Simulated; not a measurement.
# CuCH3 (singlet): wB97M-V, B2PLYP over a scan of the distance Cu1–C2, def2-SVP

How well do these functionals follow the top wave-function level for CuCH3 (singlet) over a scan of the distance Cu1–C2?

Program: an electronic-structure code, Gaussian basis. Level of theory: def2-SVP, all electrons in the functionals, frozen cores in the correlation of double hybrids and RPA. These are calculated values, not measurements.

To be run: wB97M-V, B2PLYP, at 1.534 Å; 1.727 Å; 1.901 Å; 2.131 Å; 2.373 Å; 2.585 Å; 3.041 Å; 3.552 Å; 4.088 Å; 5.069 Å; 6.430 Å.

17 further runs of the same task are left out: 17 that didn't finish.

**1. The geometry**

The geometry derives from a PBE0/def2-TZVP stationary point (not a proven minimum). One bond is set to the value named and the two fragments are kept rigid.

5 atoms, charge 0, spin multiplicity 1.

Atoms are counted from 1 here; the program's logs count them from 0.

Bond lengths: Cu1–C2 1.901 Å, C2–H3 1.091 Å, C2–H4 1.091 Å, C2–H5 1.091 Å. Angles: Cu1–C2–H3 108.7°, Cu1–C2–H4 108.7°, Cu1–C2–H5 108.7°, H3–C2–H4 110.2°, H3–C2–H5 110.2°, H4–C2–H5 110.2°.

No dispersion term is added; wB97M-V holds VV10 nonlocal correlation.

The geometry shown and the zero of energy belong to the point 1.901 Å. The yardstick, RCCSDT(Q), and other wave-function levels (R restricted, U unrestricted, valence and pair active spaces) come from earlier runs.

**2. wB97M-V, 1.534 Å**

in.yaml

```yaml
crystal:
  periodic: [false, false, false]
  atoms:
    - {symbol: Cu, position_ang: [-0.306968, 0.002369, 0.001885]}
    - {symbol: C, position_ang: [1.226958, -0.009467, -0.007534]}
    - {symbol: H, position_ang: [1.569516, -1.045611, -0.004544]}
    - {symbol: H, position_ang: [1.586959, 0.508959, 0.882738]}
    - {symbol: H, position_ang: [1.575900, 0.500138, -0.907251]}
basis:
  gaussian: {orbitals: def2-SVP}
hamiltonian: {xc: {name: wB97M-V}}
output: {forces: true, orbitals: {seedname: orbitals}}
```

Command:

```
$ dft run in.yaml --threads 1 --pin off --events-out ev --progress --plain --max-ram 2393MiB
```

What it wrote (excerpt; [...] marks lines left out):

```text
Functional definition: wB97M-V
  name "wB97M-V"
  cite "Mardirossian & Head-Gordon, J. Chem. Phys. 144, 214110 (2016) doi:10.1063/1.4952647"
  cite "Becke, J. Chem. Phys. 107, 8554 (1997) doi:10.1063/1.475007"
  cite "Vydrov & Van Voorhis, J. Chem. Phys. 133, 244103 (2010) doi:10.1063/1.3521275"
  # Of w^i u^j: cxij and so on, Table III.
[...]
  gx(w, u) = 1 - cx + cx01*u + cx10*w
  gss(w, u) = css00 + css04*u^4 + css10*w + css20*w^2 + css43*w^4*u^3
  gos(w, u) = cos00 + cos10*w + (cos20 + cos21*u)*w^2 + (cos60 + cos61*u)*w^6
[...]
      + integral(e_c_pw_mod_opposite_spin*gos(b97_w_opposite, b97_u_opposite)) + vv10(b, c)
652 factors; integrals over basis functions are off by at most 1.1e-3 eV
[...]
reference -45713.71717723 eV, -1679.9481203928 hartree; 19, 19 occupied and 41, 41 virtual orbitals, 652 factors
Total energy: -45713.71717723 eV, -1679.9481203928 hartree
Atom 0 at    -0.306968     0.002369     0.001885 Å, force   -11.883344     0.091639     0.072966 eV/Å
Atom 1 at     1.226958    -0.009467    -0.007534 Å, force    10.518306    -0.081190    -0.064584 eV/Å
Atom 2 at     1.569516    -1.045611    -0.004544 Å, force     0.452062    -0.377837    -0.000931 eV/Å
Atom 3 at     1.586959     0.508959     0.882738 Å, force     0.458491     0.185292     0.320434 eV/Å
Atom 4 at     1.575900     0.500138    -0.907251 Å, force     0.454485     0.182097    -0.327885 eV/Å
Dipole moment:    -0.326821     0.002522     0.002007 e Å
```

Wall time 8.5 s (1 thread of Arm Neoverse V1, shared host).

**3. wB97M-V, 1.727 Å**

in.yaml

```yaml
crystal:
  periodic: [false, false, false]
  atoms:
    - {symbol: Cu, position_ang: [-0.343892, 0.002653, 0.002112]}
    - {symbol: C, position_ang: [1.383024, -0.010671, -0.008492]}
    - {symbol: H, position_ang: [1.725582, -1.046815, -0.005502]}
    - {symbol: H, position_ang: [1.743025, 0.507755, 0.881780]}
    - {symbol: H, position_ang: [1.731966, 0.498934, -0.908209]}
basis:
  gaussian: {orbitals: def2-SVP}
hamiltonian: {xc: {name: wB97M-V}}
output: {orbitals: {seedname: orbitals}}
```

Same command.

What it wrote (excerpt; [...] marks lines left out):

```text
Functional definition: wB97M-V
  name "wB97M-V"
  cite "Mardirossian & Head-Gordon, J. Chem. Phys. 144, 214110 (2016) doi:10.1063/1.4952647"
  cite "Becke, J. Chem. Phys. 107, 8554 (1997) doi:10.1063/1.475007"
  cite "Vydrov & Van Voorhis, J. Chem. Phys. 133, 244103 (2010) doi:10.1063/1.3521275"
  # Of w^i u^j: cxij and so on, Table III.
[...]
  gx(w, u) = 1 - cx + cx01*u + cx10*w
[...]
652 factors; integrals over basis functions are off by at most 1.2e-3 eV
142 factors; integrals over basis functions are off by at most 1.6e-4 eV
[...]
mean field -45715.08594987 eV, -1679.9984218597 hartree, gradient 3.7e-5 eV, S^2 0.000000; 0 other end points of the search recorded, 0 dependent functions left out
reference -45715.08599969 eV, -1679.9984236902 hartree; 19, 19 occupied and 41, 41 virtual orbitals, 652 factors
Total energy: -45715.08599969 eV, -1679.9984236902 hartree
```

It took 8 s on 1 thread of Arm Neoverse V1, shared host.

**4. wB97M-V, 1.901 Å**

in.yaml

```yaml
crystal:
  periodic: [false, false, false]
  atoms:
    - {symbol: Cu, position_ang: [-0.377161, 0.002910, 0.002316]}
    - {symbol: C, position_ang: [1.523640, -0.011756, -0.009355]}
    - {symbol: H, position_ang: [1.866198, -1.047900, -0.006366]}
    - {symbol: H, position_ang: [1.883641, 0.506670, 0.880916]}
    - {symbol: H, position_ang: [1.872582, 0.497849, -0.909073]}
basis:
  gaussian: {orbitals: def2-SVP}
hamiltonian: {xc: {name: wB97M-V}}
output: {forces: true, orbitals: {seedname: orbitals}}
```

The command is unchanged.

What it wrote (excerpt; [...] marks lines left out):

```text
Functional definition: wB97M-V
  name "wB97M-V"
  cite "Mardirossian & Head-Gordon, J. Chem. Phys. 144, 214110 (2016) doi:10.1063/1.4952647"
  cite "Becke, J. Chem. Phys. 107, 8554 (1997) doi:10.1063/1.475007"
  cite "Vydrov & Van Voorhis, J. Chem. Phys. 133, 244103 (2010) doi:10.1063/1.3521275"
  # Of w^i u^j: cxij and so on, Table III.
[...]
  gx(w, u) = 1 - cx + cx01*u + cx10*w
[...]
Atom 1 at     1.523640    -0.011756    -0.009355 Å, force    -0.579174     0.004530     0.003556 eV/Å
Atom 2 at     1.866198    -1.047900    -0.006366 Å, force     0.171257    -0.241961     0.000134 eV/Å
Atom 3 at     1.883641     0.506670     0.880916 Å, force     0.175223     0.119957     0.206678 eV/Å
Atom 4 at     1.872582     0.497849    -0.909073 Å, force     0.172648     0.117903    -0.209999 eV/Å
Dipole moment:    -0.521568     0.004025     0.003203 e Å
```

Run time: 9 s. Hardware: 1 thread of Arm Neoverse V1, shared host.

**5. wB97M-V, 2.131 Å**

in.yaml

```yaml
crystal:
  periodic: [false, false, false]
  atoms:
    - {symbol: Cu, position_ang: [-0.421184, 0.003250, 0.002586]}
    - {symbol: C, position_ang: [1.709712, -0.013192, -0.010498]}
    - {symbol: H, position_ang: [2.052271, -1.049336, -0.007508]}
    - {symbol: H, position_ang: [2.069713, 0.505234, 0.879774]}
    - {symbol: H, position_ang: [2.058655, 0.496413, -0.910215]}
basis:
  gaussian: {orbitals: def2-SVP}
hamiltonian: {xc: {name: wB97M-V}}
output: {forces: true, orbitals: {seedname: orbitals}}
```

The command is unchanged.

What it wrote (excerpt; [...] marks lines left out):

```text
Functional definition: wB97M-V
  name "wB97M-V"
  cite "Mardirossian & Head-Gordon, J. Chem. Phys. 144, 214110 (2016) doi:10.1063/1.4952647"
  cite "Becke, J. Chem. Phys. 107, 8554 (1997) doi:10.1063/1.475007"
  cite "Vydrov & Van Voorhis, J. Chem. Phys. 133, 244103 (2010) doi:10.1063/1.3521275"
  # Of w^i u^j: cxij and so on, Table III.
[...]
  gx(w, u) = 1 - cx + cx01*u + cx10*w
[...]
Atom 1 at     1.709712    -0.013192    -0.010498 Å, force    -2.080507     0.016124     0.012774 eV/Å
Atom 2 at     2.052271    -1.049336    -0.007508 Å, force     0.042872    -0.231321     0.000875 eV/Å
Atom 3 at     2.069713     0.505234     0.879774 Å, force     0.046689     0.116082     0.199151 eV/Å
Atom 4 at     2.058655     0.496413    -0.910215 Å, force     0.044218     0.114111    -0.200847 eV/Å
Dipole moment:    -0.583491     0.004502     0.003583 e Å
```

Wall time 10 s (1 thread of Arm Neoverse V1, shared host).

From 1.901 Å: +0.271 eV.

**6. wB97M-V, 2.373 Å**

in.yaml

```yaml
crystal:
  periodic: [false, false, false]
  atoms:
    - {symbol: Cu, position_ang: [-0.467483, 0.003607, 0.002870]}
    - {symbol: C, position_ang: [1.905402, -0.014702, -0.011699]}
    - {symbol: H, position_ang: [2.247960, -1.050846, -0.008710]}
    - {symbol: H, position_ang: [2.265403, 0.503724, 0.878572]}
    - {symbol: H, position_ang: [2.254344, 0.494903, -0.911417]}
basis:
  gaussian: {orbitals: def2-SVP}
magnetization: {spin_polarized: true, initial_magnetization: 0}
hamiltonian: {xc: {name: wB97M-V}}
output: {orbitals: {seedname: orbitals}}
```

The command is unchanged.

What it wrote (excerpt; [...] marks lines left out):

```text
Functional definition: wB97M-V
  name "wB97M-V"
  cite "Mardirossian & Head-Gordon, J. Chem. Phys. 144, 214110 (2016) doi:10.1063/1.4952647"
  cite "Becke, J. Chem. Phys. 107, 8554 (1997) doi:10.1063/1.475007"
  cite "Vydrov & Van Voorhis, J. Chem. Phys. 133, 244103 (2010) doi:10.1063/1.3521275"
  # Of w^i u^j: cxij and so on, Table III.
[...]
  gx(w, u) = 1 - cx + cx01*u + cx10*w
[...]
652 factors; integrals over basis functions are off by at most 1.1e-3 eV
143 factors; integrals over basis functions are off by at most 1.0e-4 eV
[...]
mean field -45714.51942338 eV, -1679.9776023952 hartree, gradient 1.9e-5 eV, S^2 0.000000; 1 other end points of the search recorded, 0 dependent functions left out
reference -45714.51947372 eV, -1679.9776042450 hartree; 19, 19 occupied and 41, 41 virtual orbitals, 652 factors
Total energy: -45714.51947372 eV, -1679.9776042450 hartree
```

Run time: 15 s. Hardware: 1 thread of Arm Neoverse V1, shared host; peak memory 0.27 GiB.

From the report: ⟨S²⟩ of the determinant 0.000 (pure singlet: 0.00).

From 1.901 Å: +0.823 eV.

**7. wB97M-V, 2.585 Å**

in.yaml

```yaml
crystal:
  periodic: [false, false, false]
  atoms:
    - {symbol: Cu, position_ang: [-0.508042, 0.003920, 0.003119]}
    - {symbol: C, position_ang: [2.076832, -0.016024, -0.012752]}
    - {symbol: H, position_ang: [2.419391, -1.052169, -0.009762]}
    - {symbol: H, position_ang: [2.436833, 0.502401, 0.877520]}
    - {symbol: H, position_ang: [2.425775, 0.493581, -0.912469]}
basis:
  gaussian: {orbitals: def2-SVP}
magnetization: {spin_polarized: true, initial_magnetization: 0}
hamiltonian: {xc: {name: wB97M-V}}
output: {orbitals: {seedname: orbitals}}
```

Same command.

What it wrote (excerpt; [...] marks lines left out):

```text
Functional definition: wB97M-V
  name "wB97M-V"
  cite "Mardirossian & Head-Gordon, J. Chem. Phys. 144, 214110 (2016) doi:10.1063/1.4952647"
  cite "Becke, J. Chem. Phys. 107, 8554 (1997) doi:10.1063/1.475007"
  cite "Vydrov & Van Voorhis, J. Chem. Phys. 133, 244103 (2010) doi:10.1063/1.3521275"
  # Of w^i u^j: cxij and so on, Table III.
[...]
  gx(w, u) = 1 - cx + cx01*u + cx10*w
[...]
652 factors; integrals over basis functions are off by at most 1.1e-3 eV
143 factors; integrals over basis functions are off by at most 1.0e-4 eV
[...]
mean field -45713.99046404 eV, -1679.9581634980 hartree, gradient 1.7e-5 eV, S^2 0.000000; 1 other end points of the search recorded, 0 dependent functions left out
reference -45713.99051493 eV, -1679.9581653678 hartree; 19, 19 occupied and 41, 41 virtual orbitals, 652 factors
Total energy: -45713.99051493 eV, -1679.9581653678 hartree
```

Run time: 17 s. Hardware: 1 thread of Arm Neoverse V1, shared host; peak memory 0.27 GiB.

From the report: ⟨S²⟩ of the determinant 0.000 (pure singlet: 0.00).

From 1.901 Å: +1.352 eV.

**8. wB97M-V, 3.041 Å**

in.yaml

```yaml
crystal:
  periodic: [false, false, false]
  atoms:
    - {symbol: Cu, position_ang: [-0.595282, 0.004593, 0.003655]}
    - {symbol: C, position_ang: [2.445570, -0.018870, -0.015016]}
    - {symbol: H, position_ang: [2.788128, -1.055014, -0.012026]}
    - {symbol: H, position_ang: [2.805571, 0.499556, 0.875256]}
    - {symbol: H, position_ang: [2.794512, 0.490735, -0.914734]}
basis:
  gaussian: {orbitals: def2-SVP}
magnetization: {spin_polarized: true, initial_magnetization: 0}
hamiltonian: {xc: {name: wB97M-V}}
output: {forces: true, orbitals: {seedname: orbitals}}
```

Same command.

What it wrote:

```text
Functional definition: wB97M-V
  name "wB97M-V"
  cite "Mardirossian & Head-Gordon, J. Chem. Phys. 144, 214110 (2016) doi:10.1063/1.4952647"
  cite "Becke, J. Chem. Phys. 107, 8554 (1997) doi:10.1063/1.475007"
  cite "Vydrov & Van Voorhis, J. Chem. Phys. 133, 244103 (2010) doi:10.1063/1.3521275"
  # Of w^i u^j: cxij and so on, Table III.
  parameter omega = 0.3/bohr
  parameter cx = 0.15
  parameter cx01 = 1.007
  parameter cx10 = 0.259
  parameter css00 = 0.443
  parameter css04 = -1.437
  parameter css10 = -4.535
  parameter css20 = -3.390
  parameter css43 = 4.278
  parameter cos00 = 1.000
  parameter cos10 = 1.358
  parameter cos20 = 2.924
  parameter cos21 = -8.812
  parameter cos60 = -1.390
  parameter cos61 = 9.142
  parameter b = 6.0
  parameter c = 0.01
  gx(w, u) = 1 - cx + cx01*u + cx10*w
  gss(w, u) = css00 + css04*u^4 + css10*w + css20*w^2 + css43*w^4*u^3
  gos(w, u) = cos00 + cos10*w + (cos20 + cos21*u)*w^2 + (cos60 + cos61*u)*w^6
  exchange = spin_sum(e_x_unif_sr(omega)*gx(b97_w, b97_u_x)) + cx*exact_x_sr(omega) + exact_x_lr(omega)
  correlation = spin_sum(e_c_pw_mod_same_spin*gss(b97_w, b97_u_same))
      + integral(e_c_pw_mod_opposite_spin*gos(b97_w_opposite, b97_u_opposite)) + vv10(b, c)
655 factors; integrals over basis functions are off by at most 4.3e-4 eV
144 factors; integrals over basis functions are off by at most 1.1e-4 eV
mean field evaluation 1: about -45708.7716 eV, gradient 3.6e1 eV
mean field evaluation 2: about -45703.1564 eV, gradient 6.5e1 eV
mean field evaluation 4: about -45712.8449 eV, gradient 2.7e0 eV
mean field evaluation 8: about -45712.9365 eV, gradient 9.8e-2 eV
mean field evaluation 16: about -45712.9369 eV, gradient 7.4e-4 eV
mean field evaluation 32: about -45712.9926 eV, gradient 9.2e-6 eV
mean field evaluation 64: about -45712.9926 eV, gradient 1.9e-5 eV
mean field -45712.99259557 eV, -1679.9214925079 hartree, gradient 1.9e-5 eV, S^2 0.419003; 8 other end points of the search recorded, 0 dependent functions left out
the calculation of the forces begins
reference -45712.99264531 eV, -1679.9214943357 hartree; 19, 19 occupied and 41, 41 virtual orbitals, 655 factors
Total energy: -45712.99264531 eV, -1679.9214943357 hartree
Atom 0 at    -0.595282     0.004593     0.003655 Å, force     1.505111    -0.011624    -0.009241 eV/Å
Atom 1 at     2.445570    -0.018870    -0.015016 Å, force    -0.386512     0.003039     0.002373 eV/Å
Atom 2 at     2.788128    -1.055014    -0.012026 Å, force    -0.375322    -0.315162     0.003872 eV/Å
Atom 3 at     2.805571     0.499556     0.875256 Å, force    -0.369937     0.163231     0.276889 eV/Å
Atom 4 at     2.794512     0.490735    -0.914734 Å, force    -0.373340     0.160517    -0.273893 eV/Å
Dipole moment:    -0.399960     0.003086     0.002456 e Å
```

Run time: 40 s. Hardware: 1 thread of Arm Neoverse V1, shared host; peak memory 0.28 GiB.

From the report: ⟨S²⟩ of the determinant 0.419 (pure singlet: 0.00).

From 1.901 Å: +2.350 eV.

(Part 1 of 3 ends here.)
